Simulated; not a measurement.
**BH6N: bonding charge in real space**

Aim: see in BH6N how the density differs from that of free atoms, which states sit where, how charge passes between sublattices and how the density follows a moved atom. The geometry is as listed and is not relaxed.

Computed with an electronic-structure code (DFT LDA, scalar-relativistic, plane waves, PAW, unless a step's input says otherwise).

### 1 The starting structure

The structure is monoclinic, space group P2_1 (No. 4). The conventional cell has a = 4.512 Å, b = 5.503 Å, c = 4.701 Å, α = 90.00°, β = 92.14°, γ = 90.00°. B (site symmetry 1) is surrounded by 3 H at 1.22 Å. Around H (site symmetry 1) lie 1 N at 1.03 Å. H (site symmetry 1) is surrounded by 1 B at 1.22 Å. N (site symmetry 1) has 3 H at 1.03 Å as nearest neighbours.

As a file:

```cif
data_structure
_symmetry_space_group_name_H-M 'P 1'
_symmetry_Int_Tables_number 1
_cell_length_a 4.5118
_cell_length_b 5.5033
_cell_length_c 4.7014
_cell_angle_alpha 90.000
_cell_angle_beta 92.142
_cell_angle_gamma 90.000
_cell_volume 116.65
loop_
_atom_site_label
_atom_site_type_symbol
_atom_site_fract_x
_atom_site_fract_y
_atom_site_fract_z
_atom_site_occupancy
B1 B 0.84407 0.12200 0.16003 1
B2 B 0.15593 0.62200 0.83997 1
H1 H 0.76581 0.36544 0.52796 1
H2 H 0.23419 0.86544 0.47204 1
H3 H 0.47774 0.35549 0.29887 1
H4 H 0.52226 0.85549 0.70113 1
H5 H 0.77414 0.51194 0.22409 1
H6 H 0.22587 0.01194 0.77591 1
H7 H 0.77573 0.13449 0.90762 1
H8 H 0.22427 0.63449 0.09238 1
H9 H 0.11250 0.13005 0.19109 1
H10 H 0.88750 0.63005 0.80891 1
H11 H 0.74562 0.93661 0.26273 1
H12 H 0.25438 0.43661 0.73727 1
N1 N 0.70635 0.35232 0.31447 1
N2 N 0.29365 0.85232 0.68553 1
```

The structure comes from the Materials Project (structure only).

### 2 Self-consistent density

The input, input.yaml:

```yaml
crystal:
  lattice:
    - [4.511786, 0.0, 0.0]
    - [0.0, 5.503327, 0.0]
    - [-0.175718, 0.0, 4.698122]
  atoms:
    - { symbol: B, position: [0.844066, 0.121996, 0.160034] }
    - { symbol: B, position: [0.155934, 0.621996, 0.839966] }
    - { symbol: H, position: [0.765808, 0.365439, 0.527956] }
    - { symbol: H, position: [0.234192, 0.865439, 0.472044] }
    - { symbol: H, position: [0.477742, 0.355489, 0.298868] }
    - { symbol: H, position: [0.522258, 0.855489, 0.701132] }
    - { symbol: H, position: [0.774135, 0.511937, 0.224089] }
    - { symbol: H, position: [0.225865, 0.011937, 0.775911] }
    - { symbol: H, position: [0.775731, 0.134492, 0.90762] }
    - { symbol: H, position: [0.224269, 0.634492, 0.09238] }
    - { symbol: H, position: [0.112498, 0.130054, 0.19109] }
    - { symbol: H, position: [0.887502, 0.630054, 0.80891] }
    - { symbol: H, position: [0.745623, 0.936612, 0.262727] }
    - { symbol: H, position: [0.254377, 0.436612, 0.737273] }
    - { symbol: "N", position: [0.706349, 0.352321, 0.314474] }
    - { symbol: "N", position: [0.293651, 0.852321, 0.685526] }
basis:
  ecutwfc: 420
  fft_grid_basis: typed
kpoints:
  mp_grid: { grid: [6, 6, 6] }
hamiltonian:
  xc: lda
  pseudopotentials: { kind: paw }
scf:
  occupations: { method: gaussian, width: 0.05 }
output:
  forces: true
  stress: true
  eigenvalues: true
  bader: true
  write_density: true
  volumetric_format: npy
  elf: true
```

The run is started by

```
dft run input.yaml --threads 4 --pin off --max-ram 8192MiB --backend cpu --events-out ev --progress --plain --runs-dir out
```

Log, cut to the lines that bear on the results:

```text
Warning: RAYON_NUM_THREADS=4 ignored (pool sized by the plan → 4); use --threads N
[...]
Pseudopotentials: kind: paw
Pseudopotential: B, paw, valence charge 3, recommended cutoff 420 eV (normal), B.paw
Pseudopotential: H, paw, valence charge 1, recommended cutoff 420 eV (normal), H.paw
Pseudopotential: N, paw, valence charge 5, recommended cutoff 420 eV (normal), N.paw
Functional definition: SPW92
[...]
Crystal: 16 atoms, lattice volume = 116.654 Å³
Basis set: ecut = 420 eV, 2283 PW (Γ)
Bands: 30, of which v1, the nominal top of the filled ones, is band 14 counted from 1 (13 counted from 0)
Symmetry: 2 space group operations
Space group: P21 (ITA 4), of the structure as read, at distance tolerance 4.9e-5 Å
k-points: 80 of 216 (time reversal used)
[...]
SCF iter   1: F=—  HF=-1239.033362 eV  |F-HF|=—  |Δ(HF+E_count)|=         —  Δρ=1.10e-2  dr2=8.61e-2  ethr=1.77e-3  ⟨swp⟩=6.6  Hψ=12475  notcnv=0  defer=118
[...]
SCF iter   7: F=-1239.001932 eV  HF=-1239.001932 eV  |F-HF|=2.74e-9  |Δ(HF+E_count)|=   2.96e-8  Δρ=3.64e-6  dr2=1.25e-8  ethr=3.57e-10  ⟨swp⟩=10.8  Hψ=13828  notcnv=0
[...]
SCF converged after 7 iterations
Free energy (F): -1239.001932 eV
[...]
E sigma→0 (E₀):  -1239.001932 eV
Fermi energy:    1.280178 eV
[...]
--- Forces (eV/Å), atoms counted from 1 ---
  atom   1  B     -0.34763926     0.40391614     0.30884329
  atom   2  B      0.34763926     0.40391614    -0.30884329
  atom   3  H      0.13112099    -0.04365862     0.20020151
  atom   4  H     -0.13112099    -0.04365862    -0.20020151
  atom   5  H     -0.14728731    -0.07494864    -0.10818263
  atom   6  H      0.14728731    -0.07494864     0.10818263
  atom   7  H      0.21434520     0.24918874    -0.27237941
  atom   8  H     -0.21434520     0.24918874     0.27237941
[...]
--- Stress (GPa, compression-positive) ---
       -0.344543       0.000000       0.617403
        0.000000      -1.588367       0.000000
        0.617403       0.000000      -0.973549
  P = ⅓ Tr σ = -0.9688 GPa (-9.688 kbar)
--- Band table (eV; the first three rows and the last of 80) ---
[...]
--- Bader charges: 16 sites ---
  site symbol  charge [e]  shift [e]
     0      B      1.7135     0.0004
     1      B      1.7135     0.0004
     2      H      0.4531     0.0023
     3      H      0.4531     0.0023
     4      H      0.4469     0.0024
     5      H      0.4469     0.0024
     6      H      0.4548     0.0022
     7      H      0.4548     0.0022
     8      H     -0.5759     0.0002
     9      H     -0.5759     0.0002
    10      H     -0.5815     0.0001
    11      H     -0.5815     0.0001
    12      H     -0.5784     0.0002
    13      H     -0.5784     0.0002
    14      N     -1.3326     0.0070
    15      N     -1.3325     0.0070
  estimated error of the sums over rays = 3.2e-4 e
```

It took 97 s on 4 threads of Arm Neoverse N1, shared host; peak memory 0.51 GiB.

### 3 Density, ELF and deformation density

Density in a lattice plane of the grid's cell (edges 4.51 and 4.70 Å, at 0.122 of the third edge), which holds B and H.

Ten even steps from '0' (0.01 e/Å³) to '9' (1.71 e/Å³):
```
000000000000000124896421
000000000000000124896311
000000000000000012443210
000000000000000001111100
000000000000000000000000
000000000000000000000000
000000000000000000000000
000000000000000000000000
000000000000000000000000
000000000000000000000000
000000000000000000000000
000000000000000000000000
111100000000000011111111
222211000000000012222222
456531000000000112333334
679952100000000123332245
668742100000000113321245
444321000000000113443344
221110000000000123555433
110000000000000124566432
```
Columns run along the first of these edges and rows up along the second, over one cell in 24 and 20 even steps from the bottom left corner. Atoms in the plane (fractional): B at (0.84, 0.16), H at (0.78, 0.91), H at (0.11, 0.19).

ELF in the same plane.

Ten even steps from '0' (0.00) to '9' (1.00):
```
432100000000048999999986
310000110000038999999997
200013332000026999999996
100135553100003799999984
000246653100001478998741
000245543100000123444210
000123321000000000000000
000001110000000000000000
000000000000000000000000
000000000000000000000000
111100000000000000111101
355543100000000011222222
689997520000000123333334
899999851000001234443346
999999972000001234421147
999999983000001233200038
999999983000001233100027
899999961000012344432136
788987520000013578887655
555542100000036899999976
```
Columns run along the first of these edges and rows up along the second, over one cell in 24 and 20 even steps from the bottom left corner. Atoms in the plane (fractional): B at (0.84, 0.16), H at (0.78, 0.91), H at (0.11, 0.19).

Both are smooth fields of the valence electrons: close to the nuclei they are not physical.

Outside the cores ELF peaks at 1.00 at H; 0.94 on the B–N line, 0.7 Å from B.

The reference for the deformation density is the superposition of neutral spherical atoms (taken from a run stopped after its first cycle, not shown).

Deformation density: the crystal less neutral atoms. These are valence pseudo-densities (PAW): inside the atomic spheres they are not the true ones.

Deformation density in a lattice plane of the grid's cell (edges 4.51 and 4.70 Å, at 0.122 of the third edge), which holds B and H.

Values in e/Å³, 12 rows by 12 columns:
```
-0.01 -0.03 -0.04 -0.05 -0.04 -0.03 -0.02  0.00  0.09  0.46  0.37  0.07
-0.02 -0.04 -0.07 -0.08 -0.05 -0.03 -0.02 -0.01  0.02  0.09  0.07  0.01
-0.03 -0.05 -0.08 -0.07 -0.05 -0.03 -0.02 -0.02 -0.01 -0.01 -0.01 -0.01
-0.02 -0.04 -0.05 -0.05 -0.04 -0.03 -0.02 -0.02 -0.02 -0.02 -0.02 -0.02
-0.02 -0.03 -0.03 -0.03 -0.03 -0.03 -0.02 -0.02 -0.02 -0.02 -0.02 -0.02
-0.02 -0.02 -0.02 -0.02 -0.02 -0.02 -0.02 -0.03 -0.03 -0.03 -0.03 -0.03
-0.02 -0.01 -0.01 -0.02 -0.02 -0.02 -0.03 -0.03 -0.03 -0.04 -0.05 -0.04
 0.02  0.05  0.02 -0.01 -0.02 -0.03 -0.03 -0.04 -0.03 -0.03 -0.06 -0.06
 0.24  0.34  0.11  0.00 -0.02 -0.03 -0.03 -0.04 -0.04  0.01 -0.01  0.06
 0.41  0.53  0.16  0.00 -0.02 -0.02 -0.03 -0.05 -0.07  0.00 -0.12  0.14
 0.13  0.14  0.04 -0.01 -0.02 -0.02 -0.03 -0.04 -0.03  0.14  0.18  0.09
 0.01  0.00 -0.01 -0.02 -0.02 -0.02 -0.02 -0.01  0.08  0.37  0.40  0.08
```
Columns run along the first of these edges and rows up along the second, over one cell in 12 and 12 even steps from the bottom left corner. Atoms in the plane (fractional): B at (0.84, 0.16), H at (0.78, 0.91), H at (0.11, 0.19).

**What does the deformation density say about the bonding?**

H–N (1.03 Å): Δρ is +0.65 e/Å³ at the midpoint, with a peak of 0.76 e/Å³ 0.3 Å from H: charge gathers in the bond, as in covalent bonding.
B–H (1.22 Å): Δρ is +0.4 e/Å³ at the midpoint.
B–N (1.60 Å): Δρ is +0.31 e/Å³ at the midpoint.
In all about 0.17 e an atom is rearranged against the free atoms.
Bader charges: B +1.71, H −0.58 to +0.46 and N −1.33 e.

**Metal or insulator at this level?**

It is gapped, with a Kohn–Sham gap of 5.6 eV on the k-point mesh.

### 4 Energy-resolved densities and projections

The windows are set from the levels of the base run, in eV from its Fermi level.

input.yaml, as its differences from that of step 2:

```diff
@@ -32,9 +32,27 @@
   occupations: { method: gaussian, width: 0.05 }
+  n_extra_bands: 16
 output:
   forces: true
-  stress: true
+  stress: false
   eigenvalues: true
-  bader: true
-  write_density: true
+  bader: false
+  write_density: false
   volumetric_format: npy
-  elf: true
+  band_densities:
+    - { e_range: [-3.39, -2.78] }
+    - { e_range: [2.78, 3.39] }
+    - { e_range: [-4.11, -2.76] }
+    - { e_range: [-6.48, -4.97] }
+    - { e_range: [-9.99, -8.49] }
+    - { e_range: [-19.21, -18.94] }
+  dos:
+    e_range: [-30, 8]
+    de: 0.02
+    method: { smearing: { sigma: 0.03, scheme: gaussian } }
+    projected: { site_lists: { B: [B], H: [H], "N": ["N"] } }
+checkpoint:
+  read: start.run
+  write: ck
+  compress: false
+  write_wavefunctions: false
+  write_every: 100000
```

The run is started by

```
dft run input.yaml --threads 4 --pin off --max-ram 8192MiB --backend cpu --events-out ev --progress --plain --runs-dir out
```

Log, cut to the lines that bear on the results:

```text
Warning: RAYON_NUM_THREADS=4 ignored (pool sized by the plan → 4); use --threads N
scf.n_extra_bands = 16 over 14 filled bands (N_el = 28.0): the run solves 30 bands
[...]
[... 5 set-up lines as earlier in the session ...]
[...]
Crystal: 16 atoms, lattice volume = 116.654 Å³
Basis set: ecut = 420 eV, 2283 PW (Γ)
Bands: 30, of which v1, the nominal top of the filled ones, is band 14 counted from 1 (13 counted from 0)
[... 2 set-up lines as earlier in the session ...]
k-points: 80 of 216 (time reversal used)
[...]
  atom   3  H      0.13113704    -0.04365454     0.20027659
  atom   4  H     -0.13113704    -0.04365454    -0.20027659
  atom   5  H     -0.14736986    -0.07494737    -0.10818700
  atom   6  H      0.14736986    -0.07494737     0.10818700
  atom   7  H      0.21437112     0.24926046    -0.27241242
  atom   8  H     -0.21437112     0.24926046     0.27241242
[...]
--- Band table (eV; the first three rows and the last of 80) ---
[...]
--- Band densities, each state counted as filled ---
  window                                       electrons  max residual (eV)  cut levels
  e_range: [-3.39, -2.78]                       3.944444             2.3e-6           0
  e_range: [2.78, 3.39]                         0.740741             2.1e-4           0
  e_range: [-4.11, -2.76]                       8.000000             2.3e-6           0
  e_range: [-6.48, -4.97]                       4.000000             2.3e-6           0
  e_range: [-9.99, -8.49]                      12.000000             1.9e-6           0
  e_range: [-19.21, -18.94]                     4.000000             1.2e-6           0
```

It took 12 s on 4 threads of Arm Neoverse N1, shared host; peak memory 0.51 GiB.

| window (eV from the valence-band maximum) | what it holds | electrons a cell | main Löwdin character |
| --- | --- | --- | --- |
| −16.42 to −16.15 eV | a separate group of bands (semicore or deep states) | 4.00 | N 2s (60 %) and H 1s (30 %) |
| −7.2 to −5.7 eV | a separate group of bands | 12.00 | N 2p (55 %), H 1s (30 %) and B 2s (10 %) |
| −3.7 to −2.2 eV | a separate group of bands | 4.00 | N 2p (35 %), H 1s (30 %) and B 2p (25 %) |
| −1.3 to 0.0 eV | the whole upper valence band | 8.00 | H 1s (50 %) and B 2p (45 %) |
| −0.6 to 0.0 eV | the top of the valence band | 3.94 | H 1s (50 %) and B 2p (45 %) |
| +5.6 to +6.2 eV | the bottom of the conduction band | 0.74 | H 1s (40 %), B 2p (25 %) and N 2s (20 %) |

Density of the top of the valence band, scaled to one electron a cell, in a lattice plane of the grid's cell (edges 4.51 and 4.70 Å, at 0.122 of the third edge), which holds B and H.

Ten even steps from '0' (0.12 × 10⁻³ per Å³) to '9' (141 × 10⁻³ per Å³):
```
000000000000000125896421
000000000000000125996310
000000000000000113553210
000000000000000011221100
000000000000000000000000
000000000000000000000000
000000000000000000000000
000000000000000000000000
000000000000000000000000
000000000000000000000000
000000000000000000000000
000000000000000000000000
111100000000000000111111
222211000000000001122222
446531100000000011233334
579952100000000012322245
567742100000000012321134
333321000000000012443233
111110000000000113455422
100000000000000124666421
```
Columns run along the first of these edges and rows up along the second, over one cell in 24 and 20 even steps from the bottom left corner. Atoms in the plane (fractional): B at (0.84, 0.16), H at (0.78, 0.91), H at (0.11, 0.19).

Löwdin projections on the PAW files' atomic orbitals give H 1s (50 %) and B 2p (45 %). In space (atomic cells sized by Bader volumes) the density divides as H about 85 %, B about 10 % and N little. The two measures cut space differently, so they differ for states that reach between the atoms. 

(Part 1 of 2 ends here.)
